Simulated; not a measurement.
# CH₅FN₂SSi: one molecule under many settings, part 2 of 2

Gaussian basis; the settings change from run to run. The steps go on from the part before.

### Step 6. revPBE0/pcseg-2

Set apart from the defaults: charge +1, multiplicity 2, a point charge of 1.00 e beside it, D3(BJ) with three-body dispersion.

Input file in.yaml:

```yaml
crystal:
  periodic: [false, false, false]
  atoms:
    - {symbol: N, position_ang: [2.874633, -1.315868, 0.491567]}
    - {symbol: C, position_ang: [1.710048, -0.878414, 0.509085]}
    - {symbol: F, position_ang: [0.875320, -1.038902, 1.568627]}
    - {symbol: S, position_ang: [0.975044, -0.000054, -0.809203]}
    - {symbol: Si, position_ang: [-1.014727, 0.388128, -0.011647]}
    - {symbol: N, position_ang: [-1.901699, 1.251131, -1.183356]}
    - {symbol: H, position_ang: [3.113815, -1.797687, 1.355101]}
    - {symbol: H, position_ang: [-0.886257, 1.218113, 1.205657]}
    - {symbol: H, position_ang: [-1.683588, -0.905351, 0.246677]}
    - {symbol: H, position_ang: [-1.730552, 2.229022, -1.349914]}
    - {symbol: H, position_ang: [-2.266736, 0.792980, -2.001997]}
basis:
  gaussian: {orbitals: pcseg-2, point_charges: [{charge: 1.00, position_ang: [7.794, -0.723, 0.327]}]}
total_charge: 1
magnetization: {spin_polarized: true, initial_magnetization: 1}
hamiltonian: {xc: {name: revPBE0}, dispersion: d3bjatm}
```

Started as:

```console
$ dft run in.yaml --threads 4 --pin off --events-out ev --progress --plain --max-ram 10444MiB
```

The program printed, shortened:

```text
Functional definition: revPBE0
  name "revPBE0"
  cite "Zhang & Yang, Phys. Rev. Lett. 80, 890 (1998) doi:10.1103/PhysRevLett.80.890"
  cite "Adamo & Barone, J. Chem. Phys. 110, 6158 (1999) doi:10.1063/1.478522"
  cite "Perdew, Burke & Ernzerhof, Phys. Rev. Lett. 77, 3865 (1996) doi:10.1103/PhysRevLett.77.3865"
[...]
1453 factors; their error is unknown
[...]
mean field -25515.26622141 eV, -937.6687387681 hartree, gradient 2.3e-5 eV, S^2 0.768078; 3 other end points of the search recorded, 0 dependent functions left out
reference -25515.26626574 eV, -937.6687403972 hartree; 32, 31 occupied and 226, 227 virtual orbitals, 1453 factors
Total energy: -25515.85768201 eV, -937.6904745444 hartree
```

It took 28 s on 4 threads of AMD EPYC 7R43, shared host; peak memory 0.98 GiB.

⟨S²⟩ 0.768.

### Step 7. wB97X/cc-pVTZ

This run has charge +1, multiplicity 2.

Edit in.yaml of step 6 so:

```diff
@@ -15,5 +15,5 @@
 basis:
-  gaussian: {orbitals: pcseg-2, point_charges: [{charge: 1.00, position_ang: [7.794, -0.723, 0.327]}]}
+  gaussian: {orbitals: cc-pVTZ}
 total_charge: 1
 magnetization: {spin_polarized: true, initial_magnetization: 1}
-hamiltonian: {xc: {name: revPBE0}, dispersion: d3bjatm}
+hamiltonian: {xc: {name: wB97X}}
```

Same command.

The program printed, shortened:

```text
Functional definition: wB97X
  name "wB97X"
  cite "Chai & Head-Gordon, J. Chem. Phys. 128, 084106 (2008) doi:10.1063/1.2834918"
  cite "Becke, J. Chem. Phys. 107, 8554 (1997) doi:10.1063/1.475007"
[...]
  # The coefficients of nought are those of the uniform gas.
[...]
      + exact_x_lr(omega)
[...]
      + integral(e_c_pw_opposite_spin*poly(b97_u_opposite, 1, cos1, cos2, cos3, cos4))
1519 factors; their error is unknown
322 factors; integrals over basis functions are off by at most 9.6e-6 eV
[...]
mean field -25521.29672509 eV, -937.8903556909 hartree, gradient 3.3e-5 eV, S^2 0.780827; 2 other end points of the search recorded, 0 dependent functions left out
reference -25521.29669145 eV, -937.8903544547 hartree; 32, 31 occupied and 226, 227 virtual orbitals, 1519 factors
Total energy: -25521.29669145 eV, -937.8903544547 hartree
```

Run time: 61 s. Hardware: 4 threads of AMD EPYC 7R43, shared host; peak memory 1.6 GiB.

⟨S²⟩ 0.781.

### Step 8. B2PLYP/def2-SVP

Set apart from the defaults: charge +1, multiplicity 2, relativity set to none, the search for lower states set to full.

Edit in.yaml of step 7 so:

```diff
@@ -15,5 +15,7 @@
 basis:
-  gaussian: {orbitals: cc-pVTZ}
+  gaussian: {orbitals: def2-SVP}
 total_charge: 1
 magnetization: {spin_polarized: true, initial_magnetization: 1}
-hamiltonian: {xc: {name: wB97X}}
+hamiltonian: {xc: {name: B2PLYP}, pseudopotentials: {relativity: none}}
+scf: {lower_state_search: full}
+output: {forces: true}
```

The command is unchanged.

The program printed, shortened:

```text
Functional definition: B2PLYP
  name "B2PLYP"
  cite "Grimme, J. Chem. Phys. 124, 034108 (2006) doi:10.1063/1.2148954"
  cite "Becke, Phys. Rev. A 38, 3098 (1988) doi:10.1103/PhysRevA.38.3098"
  cite "Lee, Yang & Parr, Phys. Rev. B 37, 785 (1988) doi:10.1103/PhysRevB.37.785"
[...]
1144 factors; integrals over basis functions are off by at most 1.1e-3 eV
[...]
mean field -25487.61138172 eV, -936.6524421547 hartree, gradient 6.8e-6 eV, S^2 0.808315; 7 other end points of the search recorded, 0 dependent functions left out
14 core orbitals not correlated: weight in the atoms' cores, before any rotation towards them, 1.000 or more for the frozen orbitals, at most 0.000 for the correlated occupied ones
reference -25487.61153465 eV, -936.6524477750 hartree; 18, 17 occupied and 85, 86 virtual orbitals, 1144 factors
second order -28.30874440 eV of doubles, -0.00000000 eV of singles
[...]
Atom 1 at     1.710048    -0.878414     0.509085 Å, force    -1.356514    -0.050826     1.256443 eV/Å
Atom 2 at     0.875320    -1.038902     1.568627 Å, force     0.245519     0.172001    -0.587153 eV/Å
Atom 3 at     0.975044    -0.000054    -0.809203 Å, force     1.542920    -0.348579    -0.518509 eV/Å
Atom 4 at    -1.014727     0.388128    -0.011647 Å, force    -2.880254     0.894690     0.433345 eV/Å
Atom 5 at    -1.901699     1.251131    -1.183356 Å, force     0.696119    -0.439898     0.386550 eV/Å
Atom 6 at     3.113815    -1.797687     1.355101 Å, force     0.303115    -0.290258     0.380540 eV/Å
Atom 7 at    -0.886257     1.218113     1.205657 Å, force     0.516992    -0.064071    -0.040190 eV/Å
Atom 8 at    -1.683588    -0.905351     0.246677 Å, force     0.454219    -0.232312    -0.117073 eV/Å
Atom 9 at    -1.730552     2.229022    -1.349914 Å, force    -0.059846     0.493363    -0.043291 eV/Å
Atom 10 at    -2.266736     0.792980    -2.001997 Å, force    -0.311673    -0.176527    -0.347210 eV/Å
Dipole moment:     0.000370     0.080132    -0.176588 e Å
```

Run time: 27 s. Hardware: 4 threads of AMD EPYC 7R43, shared host.

Largest force 3.047 eV/Å, ⟨S²⟩ 0.808.

### Step 9. r2SCAN/def2-mTZVP

Options: coordinates scaled by 1.12, D3(BJ) dispersion.

Input file in.yaml:

```yaml
crystal:
  periodic: [false, false, false]
  atoms:
    - {symbol: N, position_ang: [3.219589, -1.473772, 0.550555]}
    - {symbol: C, position_ang: [1.915254, -0.983824, 0.570175]}
    - {symbol: F, position_ang: [0.980359, -1.163570, 1.756862]}
    - {symbol: S, position_ang: [1.092049, -0.000060, -0.906308]}
    - {symbol: Si, position_ang: [-1.136494, 0.434703, -0.013044]}
    - {symbol: N, position_ang: [-2.129903, 1.401267, -1.325359]}
    - {symbol: H, position_ang: [3.487473, -2.013409, 1.517713]}
    - {symbol: H, position_ang: [-0.992608, 1.364286, 1.350336]}
    - {symbol: H, position_ang: [-1.885619, -1.013993, 0.276279]}
    - {symbol: H, position_ang: [-1.938218, 2.496505, -1.511903]}
    - {symbol: H, position_ang: [-2.538745, 0.888138, -2.242237]}
basis:
  gaussian: {orbitals: def2-mTZVP}
hamiltonian: {xc: {name: r2SCAN}, dispersion: d3bj}
output: {forces: true}
```

The command is unchanged.

The program printed, shortened:

```text
Warning: the engine holds no damping parameters fitted to this dispersion correction and functional, so the run takes those fitted to r2scan beside the three-body term, which d3bj leaves out (hamiltonian.dispersion, under Limitations)
Functional definition: r2SCAN
  name "r2SCAN"
  cite "Furness, Kaplan, Ning, Perdew & Sun, J. Phys. Chem. Lett. 11, 8208 (2020) doi:10.1021/acs.jpclett.0c02405"
  cite "Furness, Kaplan, Ning, Perdew & Sun, J. Phys. Chem. Lett. 11, 9248 (2020) doi:10.1021/acs.jpclett.0c03077"
  parent r2scan
[...]
1263 factors; their error is unknown
[...]
mean field -25523.81781555 eV, -937.9830040564 hartree, gradient 1.5e-5 eV, S^2 0.000000; 0 other end points of the search recorded, 0 dependent functions left out
[...]
reference -25523.81782875 eV, -937.9830045413 hartree; 32, 32 occupied and 103, 103 virtual orbitals, 1263 factors
Total energy: -25523.89161667 eV, -937.9857161975 hartree
Atom 0 at     3.219589    -1.473772     0.550555 Å, force    -5.667830     1.164409     2.220071 eV/Å
Atom 1 at     1.915254    -0.983824     0.570175 Å, force     3.477533    -1.569289     0.528365 eV/Å
Atom 2 at     0.980359    -1.163570     1.756862 Å, force     1.917578     0.471699    -2.662475 eV/Å
Atom 3 at     1.092049    -0.000060    -0.906308 Å, force    -0.264470    -1.272776     3.012719 eV/Å
Atom 4 at    -1.136494     0.434703    -0.013044 Å, force    -0.875179     0.711005    -0.845617 eV/Å
Atom 5 at    -2.129903     1.401267    -1.325359 Å, force     0.751584     0.024979    -0.671868 eV/Å
Atom 6 at     3.487473    -2.013409     1.517713 Å, force    -1.293306     1.661008    -2.580329 eV/Å
Atom 7 at    -0.992608     1.364286     1.350336 Å, force    -0.191506    -1.210800    -1.932867 eV/Å
Atom 8 at    -1.885619    -1.013993     0.276279 Å, force     1.011986     1.994706    -0.485323 eV/Å
Atom 9 at    -1.938218     2.496505    -1.511903 Å, force    -0.414437    -3.616282     0.514756 eV/Å
Atom 10 at    -2.538745     0.888138    -2.242237 Å, force     1.548048     1.641340     2.902565 eV/Å
Dipole moment:    -0.573118     0.265501    -0.107368 e Å
```

It took 3.9 s on 4 threads of AMD EPYC 7R43, shared host.

Largest force 6.197 eV/Å, dipole 3.08 D.

### Step 10. The runs in one table

```
             level  charge  multiplicity               geometry  functions  energy (eV)   time
     BLYP/def2-SVP       0             1                relaxed        117   -25516.119  1.6 s
B3LYP5/aug-cc-pVTZ       0             1                 shaken        399   -25527.115   21 s
    PBE-QIDH/6-31G       0             3                relaxed         72   -25492.402  9.5 s
  SVWN5/cc-pVTZ-DK       0             1                 scaled        258   -25460.120   21 s
   revPBE0/pcseg-2       1             2  relaxed, point charge        258   -25515.858   28 s
     wB97X/cc-pVTZ       1             2                relaxed        258   -25521.297   61 s
   B2PLYP/def2-SVP       1             2                relaxed        117   -25495.255   27 s
 r2SCAN/def2-mTZVP       0             1                 scaled        135   -25523.892  3.9 s
```

### Step 11. Outcome

This closing draws on all 2 parts.

| quantity | value |
| --- | --- |
| runs | 8 |
| quickest | BLYP/def2-SVP, 1.6 s |
| slowest | wB97X/cc-pVTZ, 61 s |

The runs differ in state or geometry as well as level, so their energies can't be set against each other. wB97X/cc-pVTZ took 38 times as long as BLYP/def2-SVP. The jobs differ in tasks and options as well as level.
